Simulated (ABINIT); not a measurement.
Write the native input for ABINIT 10.8.3 (patched build) that does the following.

| Quantity | Value |
| --- | --- |
| Task | single point |
| Functional | PBE |
| Potentials or basis | PseudoDojo NC SR PBE v0.4.1 standard |
| Cutoff | 1088 eV |
| k mesh | 5 × 5 × 3 |
| Occupations | fermi-dirac, width 0.05 eV |
| Spin | no spin polarisation |

Crystal: InAs.

```
In As
1.0
     4.31140    0.00000    0.00000
    -2.15570    3.73378    0.00000
     0.00000    0.00000    7.08879
In As
2 2
Direct
  0.33333 0.66667 0.00059
  0.66667 0.33333 0.50059
  0.33333 0.66667 0.37491
  0.66667 0.33333 0.87491
```

Measurements of this composition are mostly on another form, of space group No. 216.

The input as run:

run.abi

```
# Pseudopotentials
pp_dirpath "./"
pseudos "In.upf, As.upf"

# Structure
acell 3*1.0 Angstrom
rprim
     4.3113997005     0.0000000000     0.0000000000
    -2.1556998503     3.7337816665     0.0000000000
     0.0000000000     0.0000000000     7.0887855800
ntypat 2
znucl 49 33
natom 4
typat 1 1 2 2
xred
     0.3333333333     0.6666666667     0.0005881400
     0.6666666667     0.3333333333     0.5005881400
     0.3333333333     0.6666666667     0.3749118600
     0.6666666667     0.3333333333     0.8749118600

# Plane-wave basis
ecut 1088.455450 eV

# k points
kptopt 1
ngkpt 5 5 3
nshiftk 1
shiftk 0.0 0.0 0.0

# Exchange and correlation
ixc 11

# Bands and occupations
nband 34
occopt 3
tsmear 0.05 eV

# SCF cycle
nstep 100
tolvrs 1.0e-10

# Output
iomode 3
prtwf 0
prteig 0
prtebands 0
prtden 1
prtvha 1
prtvclmb 1
prtpot 1
prtelf 1
```

Potentials or basis: PseudoDojo NC SR PBE v0.4.1 standard.

Command:

```console
$ mpirun --bind-to none -np 4 abinit run.abi > log 2>&1
```

It gave:

```
Pressure                                              : 2.0 GPa
Largest force                                         : 0.023 eV/Å
Band gap on the k mesh                                : none (metal or under the smearing width)
Valence electrons inside the program's atomic spheres : In 9.89; As 12.36
```

Caveat: this crystal is a semiconductor, whose small gap the functional closes, so the metal is an error of the method.

Wall time 59 s on 4 MPI ranks on Arm Neoverse V1, with other jobs on the host, peak memory 0.48 GiB a rank.
